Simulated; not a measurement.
# YbZnPb (P6_3mc): La in place of Pb

Aim: put La in place of Pb into a supercell of YbZnPb (P6_3mc) with 18 atoms, relax the atoms and find what it costs and how the neighbours respond.

All numbers below are computed with an electronic-structure code (DFT PBEsol, scalar-relativistic, plane waves, PAW).

## 1. The structure to begin with

The cell holds 18 atoms (LaPb5Yb6Zn6): a = 7.340 Å, b = 8.124 Å, c = 8.124 Å, α = 120.00°, β = 90.00°, γ = 90.00°.

The coordinates of this cell stand in the input of its own run.

The host was relaxed before at PBEsol: a = 4.690 Å, b = 4.690 Å, c = 7.340 Å, α = 90.00°, β = 90.00°, γ = 120.00° (conventional cell), 23.308 Å³/atom.

Places, in fractions of the supercell: La in place of Pb at (0.465, 0.333, 0.333). Its neighbours start displaced at random, with a spread of 0.05 Å in each coordinate.

## 2. The perfect crystal in the supercell of 18 atoms

The input, input.yaml:

```yaml
crystal:
  lattice:
    - [0.0, 0.0, -7.3398937736]
    - [-7.0356968301, -4.0620614531, 0.0]
    - [4.9e-09, 8.1241229147, 0.0]
  atoms:
    - { symbol: Pb, position: [0.4652434686, 0.3333333333, 0.3333333333] }
    - { symbol: Pb, position: [0.4652434686, 0.6666666667, 0.0] }
    - { symbol: Pb, position: [0.4652434686, 1.0, 0.6666666667] }
    - { symbol: Pb, position: [0.9652434686, 0.6666666667, 0.6666666667] }
    - { symbol: Pb, position: [0.9652434686, 0.0, 0.3333333333] }
    - { symbol: Pb, position: [0.9652434686, 0.3333333333, 0.0] }
    - { symbol: Yb, position: [0.240765451, 0.6666666667, 0.3333333333] }
    - { symbol: Yb, position: [0.240765451, 1.0, 1.0] }
    - { symbol: Yb, position: [0.240765451, 0.3333333333, 0.6666666667] }
    - { symbol: Yb, position: [0.740765451, 0.6666666667, 0.3333333333] }
    - { symbol: Yb, position: [0.740765451, 1.0, 1.0] }
    - { symbol: Yb, position: [0.740765451, 0.3333333333, 0.6666666667] }
    - { symbol: Zn, position: [0.0529910804, 0.3333333333, 0.3333333333] }
    - { symbol: Zn, position: [0.0529910804, 0.6666666667, 0.0] }
    - { symbol: Zn, position: [0.0529910804, 1.0, 0.6666666667] }
    - { symbol: Zn, position: [0.5529910804, 0.6666666667, 0.6666666667] }
    - { symbol: Zn, position: [0.5529910804, 0.0, 0.3333333333] }
    - { symbol: Zn, position: [0.5529910804, 0.3333333333, 0.0] }
basis:
  ecutwfc: 420
  xc_grid: 2
kpoints:
  mp_grid: { grid: [3, 3, 3], shift: [0.0, 0.0, 0.0] }
hamiltonian:
  xc: pbesol
scf:
  occupations: { method: gaussian, width: 0.05 }
output:
  forces: true
  stress: true
  eigenvalues: true
```

Launch:

```sh
dft run input.yaml --threads 8 --pin off --max-ram 14336MiB --backend cpu --events-out ev --progress --plain --runs-dir out
```

Standard output, shortened:

```text
Warning: RAYON_NUM_THREADS=8 ignored (pool sized by the plan → 8); use --threads N
[...]
Pseudopotentials: kind: paw
Pseudopotential: Pb, paw, valence charge 14, recommended cutoff 420 eV (normal), Pb.paw
Pseudopotential: Yb, paw, valence charge 24, recommended cutoff 420 eV (normal), Yb.paw
Pseudopotential: Zn, paw, valence charge 12, recommended cutoff 420 eV (normal), Zn.paw
Functional definition: PBEsol
[...]
Crystal: 18 atoms, lattice volume = 419.540 Å³
Basis set: ecut = 420 eV, 8239 PW (Γ), exchange–correlation on 100×120×120 points (8 copies of the dense FFT grid, shifted against one another)
Bands: 180, of which v1, the nominal top of the filled ones, is band 150 counted from 1 (149 counted from 0)
Symmetry: 36 space group operations
Space group: P63mc (ITA 186), of the structure as read, at distance tolerance 7.5e-5 Å
k-points: 6 of 27 (time reversal used)
[...]
SCF iter   1: F=—  HF=-172281.032779 eV  |F-HF|=—  |Δ(HF+E_count)|=         —  Δρ=7.58e-3  dr2=2.28e-1  ethr=1.77e-3  ⟨swp⟩=6.2  Hψ=4297  notcnv=0  defer=43
[...]
SCF iter   9: F=-172280.991177 eV  HF=-172280.991177 eV  |F-HF|=1.92e-8  |Δ(HF+E_count)|=   3.04e-8  Δρ=2.09e-6  dr2=2.16e-8  ethr=3.33e-11  ⟨swp⟩=12.2  Hψ=5895  notcnv=0
[...]
SCF converged after 9 iterations
Free energy (F): -172280.991177 eV
[...]
E sigma→0 (E₀):  -172280.984755 eV
Entropy (-TS):   -0.012843 eV (-0.714 meV/atom)
Fermi energy:    12.700022 eV
[...]
--- Forces (eV/Å), atoms counted from 1 ---
  atom   1  Pb    -0.00000000    -0.00000000     0.00079437
  atom   2  Pb    -0.00000000     0.00000000     0.00079437
  atom   3  Pb    -0.00000000     0.00000000     0.00079437
  atom   4  Pb     0.00000000     0.00000000     0.00079437
  atom   5  Pb     0.00000000     0.00000000     0.00079437
  atom   6  Pb     0.00000000     0.00000000     0.00079437
  atom   7  Yb    -0.00000000     0.00000000     0.00602816
  atom   8  Yb    -0.00000000     0.00000000     0.00602816
[...]
--- Stress (GPa, compression-positive) ---
       -0.124581      -0.000000       0.000000
       -0.000000      -0.124581      -0.000000
        0.000000      -0.000000       0.005718
  P = ⅓ Tr σ = -0.0811 GPa (-0.811 kbar)
--- Band table (eV; the first three rows and the last of 6) ---
[...]
```

Wall time 9.1 s (8 threads of Arm Neoverse V2, shared host); peak memory 2.3 GiB.

In short: volume 23.308 Å³/atom, pressure -0.08 GPa, a metal on this mesh.

## 3. Charge 0, atoms relaxed

The input, input.yaml:

```yaml
crystal:
  lattice:
    - [0.0, 0.0, -7.3398937736]
    - [-7.0356968301, -4.0620614531, 0.0]
    - [4.9e-09, 8.1241229147, 0.0]
  atoms:
    - { symbol: La, position: [0.4581227095, 0.3329120364, 0.3364508359] }
    - { symbol: Pb, position: [0.4652434686, 0.6666666667, 0.0] }
    - { symbol: Pb, position: [0.4652434686, 1.0, 0.6666666667] }
    - { symbol: Pb, position: [0.9652434686, 0.6666666667, 0.6666666667] }
    - { symbol: Pb, position: [0.9652434686, 0.0, 0.3333333333] }
    - { symbol: Pb, position: [0.9652434686, 0.3333333333, 0.0] }
    - { symbol: Yb, position: [0.2415736634, 0.6573250199, 0.3299454036] }
    - { symbol: Yb, position: [0.2458283886, 0.9985376911, 1.0057322887] }
    - { symbol: Yb, position: [0.2448053802, 0.3397169469, 0.674842642] }
    - { symbol: Yb, position: [0.740765451, 0.6666666667, 0.3333333333] }
    - { symbol: Yb, position: [0.740765451, 1.0, 1.0] }
    - { symbol: Yb, position: [0.740765451, 0.3333333333, 0.6666666667] }
    - { symbol: Zn, position: [0.0538757272, 0.3310434313, 0.3255309567] }
    - { symbol: Zn, position: [0.0529910804, 0.6666666667, 0.0] }
    - { symbol: Zn, position: [0.0529910804, 1.0, 0.6666666667] }
    - { symbol: Zn, position: [0.5440043476, 0.6692730572, 0.6776683871] }
    - { symbol: Zn, position: [0.5615189492, 0.0046100395, 0.3305613026] }
    - { symbol: Zn, position: [0.5493581296, 0.3261428149, -0.0042467483] }
basis:
  ecutwfc: 420
  xc_grid: 2
kpoints:
  mp_grid: { grid: [3, 3, 3], shift: [0.0, 0.0, 0.0] }
hamiltonian:
  xc: pbesol
scf:
  occupations: { method: gaussian, width: 0.05 }
output:
  forces: true
  stress: false
  eigenvalues: true
  write_density: true
  write_potential: true
  elf: true
  volumetric_format: npy
relax:
  adjacent_minimum: "off"
  f_tol: 0.03
  max_steps: 40
```

Launch:

```sh
dft run input.yaml --threads 8 --pin off --max-ram 14336MiB --backend cpu --events-out ev --progress --plain --runs-dir out
```

Standard output, shortened:

```text
Warning: RAYON_NUM_THREADS=8 ignored (pool sized by the plan → 8); use --threads N
[...]
[... 1 set-up line as earlier in the session ...]
Pseudopotential: La, paw, valence charge 11, recommended cutoff 420 eV (normal), La.paw
[... 4 set-up lines as earlier in the session ...]
[...]
Crystal: 18 atoms, lattice volume = 419.540 Å³
Basis set: ecut = 420 eV, 8239 PW (Γ), exchange–correlation on 100×120×120 points (8 copies of the dense FFT grid, shifted against one another)
Bands: 179, of which v1, the nominal top of the filled ones, is band 149 counted from 1 (148 counted from 0)
Symmetry: 1 space group operations
[...]
relax step  17: F+E_penalty+E_count = -166686.58885597 eV  Δ(F+E_penalty+E_count) = -2.245e-2 eV  max|allowed force component| = 4.051e-2 eV/Å  Δτ_max = 0.1216 Å  (6 SCF iters, dr2 threshold 1.25e-5 eV, accepted)
[...]
relax step  18: F+E_penalty+E_count = -166686.58981848 eV  Δ(F+E_penalty+E_count) = -9.625e-4 eV  max|allowed force component| = 4.076e-3 eV/Å  Δτ_max = 0.0251 Å  (7 SCF iters, accepted)
SCF converged after 7 iterations
Free energy (F): -166686.589818 eV
[...]
E sigma→0 (E₀):  -166686.584587 eV
Entropy (-TS):   -0.010463 eV (-0.581 meV/atom)
Fermi energy:    12.869576 eV
[...]
--- Forces (eV/Å), atoms counted from 1 ---
  atom   1  La     0.00073526     0.00016664     0.00085990
  atom   2  Pb    -0.00000126    -0.00019956    -0.00260089
  atom   3  Pb    -0.00005850     0.00013384    -0.00227895
  atom   4  Pb    -0.00321621     0.00190245     0.00057906
  atom   5  Pb     0.00231897     0.00123303     0.00093179
  atom   6  Pb     0.00038090    -0.00334911     0.00073473
  atom   7  Yb    -0.00203556    -0.00095377     0.00216360
  atom   8  Yb     0.00190888    -0.00129258     0.00230608
[...]
```

[end of part 1 of 2]
